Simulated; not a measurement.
# CH₉GeNSi: single points with varied inputs

How do the results and run time of CH₉GeNSi respond when the settings are drawn wide?

The runs use an electronic-structure code, Gaussian basis; the settings change from run to run.

## 1. The geometry

An earlier PBE0-D4 in a triple-zeta def2 set relaxation fixed the geometry.

13 atoms, charge 0, spin multiplicity 1.

Atoms are counted from 1 here; the program's logs count them from 0.

Bond lengths: C1–Si2 1.866 Å, C1–H5 1.093 Å, C1–H6 1.092 Å, C1–H7 1.094 Å, Si2–N3 1.722 Å, Si2–H8 1.495 Å, Si2–H9 1.489 Å, N3–Ge4 1.837 Å, N3–H10 1.010 Å, Ge4–H11 1.534 Å, Ge4–H12 1.539 Å, Ge4–H13 1.544 Å. Angles: Si2–C1–H5 110.6°, Si2–C1–H6 111.0°, Si2–C1–H7 110.9°, H5–C1–H6 108.5°, H5–C1–H7 107.6°, H6–C1–H7 108.1°, C1–Si2–N3 111.7°, C1–Si2–H8 107.8°, C1–Si2–H9 111.1°, N3–Si2–H8 112.7°, N3–Si2–H9 105.9°, H8–Si2–H9 107.6°, Si2–N3–Ge4 127.3°, Si2–N3–H10 117.1°, Ge4–N3–H10 113.9°, N3–Ge4–H11 107.1°, N3–Ge4–H12 108.1°, N3–Ge4–H13 112.0° and more.

## 2. RPA/aug-pcseg-2

Set apart from the defaults: coordinates scaled by 1.05.

in.yaml

```yaml
crystal:
  periodic: [false, false, false]
  atoms:
    - {symbol: C, position_ang: [0.584747, 2.152987, -0.893510]}
    - {symbol: Si, position_ang: [-0.422997, 0.474816, -0.803804]}
    - {symbol: N, position_ang: [0.447600, -0.775499, 0.170264]}
    - {symbol: Ge, position_ang: [-0.318472, -2.016163, 1.433450]}
    - {symbol: H, position_ang: [0.015924, 2.932094, -1.516086]}
    - {symbol: H, position_ang: [0.760807, 2.582946, 0.154984]}
    - {symbol: H, position_ang: [1.607354, 1.990912, -1.389883]}
    - {symbol: H, position_ang: [-0.708274, 0.007424, -2.274742]}
    - {symbol: H, position_ang: [-1.802041, 0.683916, -0.097545]}
    - {symbol: H, position_ang: [1.432051, -1.025917, -0.133765]}
    - {symbol: H, position_ang: [-1.584574, -1.284035, 2.108861]}
    - {symbol: H, position_ang: [0.808631, -2.369662, 2.536198]}
    - {symbol: H, position_ang: [-0.799439, -3.390255, 0.721224]}
basis:
  gaussian: {orbitals: aug-pcseg-2}
hamiltonian: {xc: {name: HF}}
correlation: {method: rpa}
```

Started as:

```bash
$ dft run in.yaml --threads 4 --pin off --events-out ev --progress --plain --max-ram 10444MiB
```

What it wrote:

```text
Functional definition: HF
  name "HF"
  cite "Fock, Z. Phys. 61, 126 (1930) doi:10.1007/BF01340294"
  parent pbe
  exchange = exact_x
  correlation = 0
2451 factors; integrals over basis functions are off by at most 1.1e-3 eV
mean field evaluation 1: about -66987.5060 eV, gradient 4.3e1 eV
mean field evaluation 2: about -66987.6484 eV, gradient 4.3e1 eV
mean field evaluation 4: about -66992.3028 eV, gradient 4.8e0 eV
mean field evaluation 8: about -66992.3897 eV, gradient 2.1e-1 eV
mean field -66992.38991244 eV, -2461.9249202092 hartree, gradient 6.8e-6 eV, S^2 0.000000; 0 other end points of the search recorded, 0 dependent functions left out
16 core orbitals not correlated: weight in the atoms' cores, before any rotation towards them, 1.000 or more for the frozen orbitals, at most 0.000 for the correlated occupied ones
reference -66992.38991244 eV, -2461.9249202092 hartree; 18, 18 occupied and 374, 374 virtual orbitals, 2451 factors
Total energy: -67017.06045915 eV, -2462.8315460787 hartree
```

It took 18 s on 4 threads of Arm Neoverse V2, shared host; peak memory 2.3 GiB.

## 3. B2GP-PLYP/def2-SVP

This run has multiplicity 3, high accuracy, the search for lower states set to off.

in.yaml

```yaml
crystal:
  periodic: [false, false, false]
  atoms:
    - {symbol: C, position_ang: [0.556902, 2.050464, -0.850962]}
    - {symbol: Si, position_ang: [-0.402855, 0.452206, -0.765527]}
    - {symbol: N, position_ang: [0.426285, -0.738571, 0.162156]}
    - {symbol: Ge, position_ang: [-0.303306, -1.920155, 1.365190]}
    - {symbol: H, position_ang: [0.015165, 2.792470, -1.443892]}
    - {symbol: H, position_ang: [0.724578, 2.459948, 0.147604]}
    - {symbol: H, position_ang: [1.530813, 1.896107, -1.323698]}
    - {symbol: H, position_ang: [-0.674546, 0.007071, -2.166421]}
    - {symbol: H, position_ang: [-1.716230, 0.651349, -0.092900]}
    - {symbol: H, position_ang: [1.363858, -0.977064, -0.127395]}
    - {symbol: H, position_ang: [-1.509118, -1.222891, 2.008439]}
    - {symbol: H, position_ang: [0.770125, -2.256821, 2.415427]}
    - {symbol: H, position_ang: [-0.761371, -3.228814, 0.686880]}
basis:
  gaussian: {orbitals: def2-SVP}
magnetization: {spin_polarized: true, initial_magnetization: 2}
hamiltonian: {xc: {name: B2GP-PLYP}}
accuracy: high
scf: {lower_state_search: off}
output: {forces: true}
```

The command is unchanged.

What it wrote, cut to the lines that bear on the results:

```text
Functional definition: B2GP-PLYP
  name "B2GP-PLYP"
  cite "Karton, Tarnopolsky, Lamère, Schatz & Martin, J. Phys. Chem. A 112, 12868 (2008) doi:10.1021/jp801805p"
  cite "Becke, Phys. Rev. A 38, 3098 (1988) doi:10.1103/PhysRevA.38.3098"
  cite "Lee, Yang & Parr, Phys. Rev. B 37, 785 (1988) doi:10.1103/PhysRevB.37.785"
[...]
2821 factors; integrals over basis functions are off by at most 1.0e-8 eV
[...]
mean field -67023.12498873 eV, -2463.0544134300 hartree, gradient 7.1e-8 eV, S^2 2.008241; 0 other end points of the search recorded, 0 dependent functions left out
16 core orbitals not correlated: weight in the atoms' cores, before any rotation towards them, 1.000 or more for the frozen orbitals, at most 0.000 for the correlated occupied ones
reference -67023.12501254 eV, -2463.0544143049 hartree; 19, 17 occupied and 88, 90 virtual orbitals, 2821 factors
[...]
Atom 4 at     0.015165     2.792470    -1.443892 Å, force    -0.164509     0.140955    -0.064795 eV/Å
Atom 5 at     0.724578     2.459948     0.147604 Å, force     0.040150     0.098650     0.149989 eV/Å
Atom 6 at     1.530813     1.896107    -1.323698 Å, force     0.116432    -0.012443    -0.015372 eV/Å
Atom 7 at    -0.674546     0.007071    -2.166421 Å, force     0.144376    -0.261031     0.232579 eV/Å
Atom 8 at    -1.716230     0.651349    -0.092900 Å, force     0.197712    -0.063029    -0.074944 eV/Å
Atom 9 at     1.363858    -0.977064    -0.127395 Å, force     2.096404    -0.355853    -0.581001 eV/Å
Atom 10 at    -1.509118    -1.222891     2.008439 Å, force     0.180008    -0.070978    -0.117018 eV/Å
Atom 11 at     0.770125    -2.256821     2.415427 Å, force    -0.121942     0.096939    -0.215183 eV/Å
Atom 12 at    -0.761371    -3.228814     0.686880 Å, force     0.089580     0.225825     0.009067 eV/Å
Dipole moment:     0.155072     0.334143    -0.213225 e Å
Checks for a lower state left out: starts, cluster_reference, orbital_swaps, neighbouring_geometries, increment
```

Run time: 32 s. Hardware: 4 threads of Arm Neoverse V2, shared host; peak memory 1.1 GiB.

Largest force 4.454 eV/Å, dipole 2.04 D, ⟨S²⟩ 2.008.

## 4. B3LYP5/def2-SVPD

Set apart from the defaults: high accuracy.

Edit in.yaml of step 3 so:

```diff
@@ -17,7 +17,5 @@
 basis:
-  gaussian: {orbitals: def2-SVP}
-magnetization: {spin_polarized: true, initial_magnetization: 2}
-hamiltonian: {xc: {name: B2GP-PLYP}}
+  gaussian: {orbitals: def2-SVPD}
+hamiltonian: {xc: {name: B3LYP5}}
 accuracy: high
-scf: {lower_state_search: off}
 output: {forces: true}
```

The command is unchanged.

What it wrote, cut to the lines that bear on the results:

```text
Functional definition: B3LYP5
  name "B3LYP5"
  cite "Stephens, Devlin, Chabalowski & Frisch, J. Phys. Chem. 98, 11623 (1994) doi:10.1021/j100096a001"
  cite "Becke, Phys. Rev. A 38, 3098 (1988) doi:10.1103/PhysRevA.38.3098"
  cite "Lee, Yang & Parr, Phys. Rev. B 37, 785 (1988) doi:10.1103/PhysRevB.37.785"
  cite "Vosko, Wilk & Nusair, Can. J. Phys. 58, 1200 (1980) doi:10.1139/p80-159"
[...]
3540 factors; integrals over basis functions are off by at most 4.6e-9 eV
[...]
mean field -67054.12199950 eV, -2464.1935325651 hartree, gradient 1.0e-8 eV, S^2 0.000000; 0 other end points of the search recorded, 0 dependent functions left out
[...]
reference -67054.12205361 eV, -2464.1935345538 hartree; 34, 34 occupied and 140, 140 virtual orbitals, 3540 factors
Total energy: -67054.12205361 eV, -2464.1935345538 hartree
[...]
Atom 3 at    -0.303306    -1.920155     1.365190 Å, force    -0.100913    -0.243779     0.269086 eV/Å
Atom 4 at     0.015165     2.792470    -1.443892 Å, force    -0.123189     0.198508    -0.145327 eV/Å
Atom 5 at     0.724578     2.459948     0.147604 Å, force     0.057516     0.128823     0.245500 eV/Å
Atom 6 at     1.530813     1.896107    -1.323698 Å, force     0.251577    -0.017345    -0.115098 eV/Å
Atom 7 at    -0.674546     0.007071    -2.166421 Å, force    -0.018912    -0.028070    -0.087518 eV/Å
Atom 8 at    -1.716230     0.651349    -0.092900 Å, force    -0.071844     0.022080     0.019442 eV/Å
Atom 9 at     1.363858    -0.977064    -0.127395 Å, force     0.278126    -0.046236    -0.059906 eV/Å
Atom 10 at    -1.509118    -1.222891     2.008439 Å, force    -0.045656     0.018336     0.027789 eV/Å
Atom 11 at     0.770125    -2.256821     2.415427 Å, force     0.036583    -0.019908     0.043256 eV/Å
Atom 12 at    -0.761371    -3.228814     0.686880 Å, force    -0.026919    -0.057363    -0.024245 eV/Å
Dipole moment:     0.203893     0.000635     0.014957 e Å
```

Wall time 11 s (4 threads of Arm Neoverse V2, shared host); peak memory 1 GiB.

Largest force 0.603 eV/Å, dipole 0.98 D.

## 5. PBE0-DH/def2-TZVPD

Set apart from the defaults: charge +1, multiplicity 2, atoms shaken by 0.08 Å.

in.yaml

```yaml
crystal:
  periodic: [false, false, false]
  atoms:
    - {symbol: C, position_ang: [0.573282, 2.093196, -0.742565]}
    - {symbol: Si, position_ang: [-0.328782, 0.369027, -0.723207]}
    - {symbol: N, position_ang: [0.584000, -0.755866, -0.025675]}
    - {symbol: Ge, position_ang: [-0.297149, -1.798730, 1.359314]}
    - {symbol: H, position_ang: [-0.065833, 2.662657, -1.625260]}
    - {symbol: H, position_ang: [0.704949, 2.419716, 0.214581]}
    - {symbol: H, position_ang: [1.653709, 1.995794, -1.257569]}
    - {symbol: H, position_ang: [-0.645634, 0.041649, -2.236507]}
    - {symbol: H, position_ang: [-1.717468, 0.710279, -0.188919]}
    - {symbol: H, position_ang: [1.406104, -1.059856, -0.121924]}
    - {symbol: H, position_ang: [-1.441547, -1.144734, 2.046221]}
    - {symbol: H, position_ang: [0.853899, -2.308094, 2.305448]}
    - {symbol: H, position_ang: [-0.830426, -3.224073, 0.753897]}
basis:
  gaussian: {orbitals: def2-TZVPD}
total_charge: 1
magnetization: {spin_polarized: true, initial_magnetization: 1}
hamiltonian: {xc: {name: PBE0-DH}}
```

Same command.

What it wrote, cut to the lines that bear on the results:

```text
Functional definition: PBE0-DH
  name "PBE0-DH"
  cite "Brémond & Adamo, J. Chem. Phys. 135, 024106 (2011) doi:10.1063/1.3604569"
  cite "Perdew, Burke & Ernzerhof, Phys. Rev. Lett. 77, 3865 (1996) doi:10.1103/PhysRevLett.77.3865"
[...]
1764 factors; integrals over basis functions are off by at most 1.0e-3 eV
[...]
mean field -67040.78963523 eV, -2463.7035772155 hartree, gradient 5.4e-6 eV, S^2 0.772771; 4 other end points of the search recorded, 0 dependent functions left out
16 core orbitals not correlated: weight in the atoms' cores, before any rotation towards them, 1.000 or more for the frozen orbitals, at most 0.000 for the correlated occupied ones
reference -67040.78966135 eV, -2463.7035781753 hartree; 18, 17 occupied and 218, 219 virtual orbitals, 1764 factors
second order -25.04760369 eV of doubles, -0.00000000 eV of singles
Total energy: -67043.92061181 eV, -2463.8186384825 hartree
```

Wall time 33 s (4 threads of Arm Neoverse V2, shared host); peak memory 1.4 GiB.

⟨S²⟩ 0.773.

## 6. LC-wPBE/6-31G

Options: atoms shaken by 0.03 Å, a grid of angular degree 11.

in.yaml

```yaml
crystal:
  periodic: [false, false, false]
  atoms:
    - {symbol: C, position_ang: [0.523035, 2.112594, -0.912488]}
    - {symbol: Si, position_ang: [-0.377423, 0.472542, -0.744782]}
    - {symbol: N, position_ang: [0.371292, -0.730113, 0.161525]}
    - {symbol: Ge, position_ang: [-0.305732, -1.919159, 1.396492]}
    - {symbol: H, position_ang: [0.026209, 2.795122, -1.477682]}
    - {symbol: H, position_ang: [0.735746, 2.464008, 0.137685]}
    - {symbol: H, position_ang: [1.524268, 1.917966, -1.333355]}
    - {symbol: H, position_ang: [-0.621948, 0.041101, -2.238569]}
    - {symbol: H, position_ang: [-1.723314, 0.640570, -0.127183]}
    - {symbol: H, position_ang: [1.364719, -1.002094, -0.147782]}
    - {symbol: H, position_ang: [-1.501383, -1.235524, 2.022283]}
    - {symbol: H, position_ang: [0.788340, -2.253260, 2.439505]}
    - {symbol: H, position_ang: [-0.771636, -3.218561, 0.721570]}
basis:
  gaussian: {orbitals: 6-31G, final_grid: {core_spheres: 5, valence_spheres: 4, degree: 11}}
hamiltonian: {xc: {name: LC-wPBE}}
output: {forces: true}
```

The command is unchanged.

What it wrote, cut to the lines that bear on the results:

```text
Functional definition: LC-wPBE
  name "LC-wPBE"
  cite "Vydrov & Scuseria, J. Chem. Phys. 125, 234109 (2006) doi:10.1063/1.2409292"
  cite "Heyd & Scuseria, J. Chem. Phys. 120, 7274 (2004) doi:10.1063/1.1668634"
  cite "Ernzerhof & Perdew, J. Chem. Phys. 109, 3313 (1998) doi:10.1063/1.476928"
  cite "Perdew, Burke & Ernzerhof, Phys. Rev. Lett. 77, 3865 (1996) doi:10.1103/PhysRevLett.77.3865"
  parent pbe
[...]
939 factors; integrals over basis functions are off by at most 4.1e-4 eV
384 factors; integrals over basis functions are off by at most 1.3e-5 eV
[...]
mean field -67046.48504460 eV, -2463.9128796491 hartree, gradient 2.0e-5 eV, S^2 0.000000; 0 other end points of the search recorded, 0 dependent functions left out
[...]
reference -67046.48504460 eV, -2463.9128796494 hartree; 34, 34 occupied and 44, 44 virtual orbitals, 939 factors
[...]
Atom 3 at    -0.305732    -1.919159     1.396492 Å, force     0.252720     0.282544    -0.276681 eV/Å
Atom 4 at     0.026209     2.795122    -1.477682 Å, force    -1.614743     2.249378    -1.686258 eV/Å
Atom 5 at     0.735746     2.464008     0.137685 Å, force    -0.421940     0.108476    -1.091617 eV/Å
Atom 6 at     1.524268     1.917966    -1.333355 Å, force    -0.326992     0.169678    -0.150450 eV/Å
Atom 7 at    -0.621948     0.041101    -2.238569 Å, force     0.108910     0.082182     0.845009 eV/Å
Atom 8 at    -1.723314     0.640570    -0.127183 Å, force    -0.179574     0.131836     0.077302 eV/Å
Atom 9 at     1.364719    -1.002094    -0.147782 Å, force    -2.142688     0.676868     0.713198 eV/Å
Atom 10 at    -1.501383    -1.235524     2.022283 Å, force    -0.183297     0.084236     0.199085 eV/Å
Atom 11 at     0.788340    -2.253260     2.439505 Å, force    -0.206735     0.112168    -0.242169 eV/Å
Atom 12 at    -0.771636    -3.218561     0.721570 Å, force     0.082007    -0.003654     0.056910 eV/Å
Dipole moment:     0.246673    -0.069420     0.121223 e Å
```

Run time: 1.1 s. Hardware: 4 threads of Arm Neoverse V2, shared host.

Largest force 4.973 eV/Å, dipole 1.36 D.

[end of part 1 of 2]
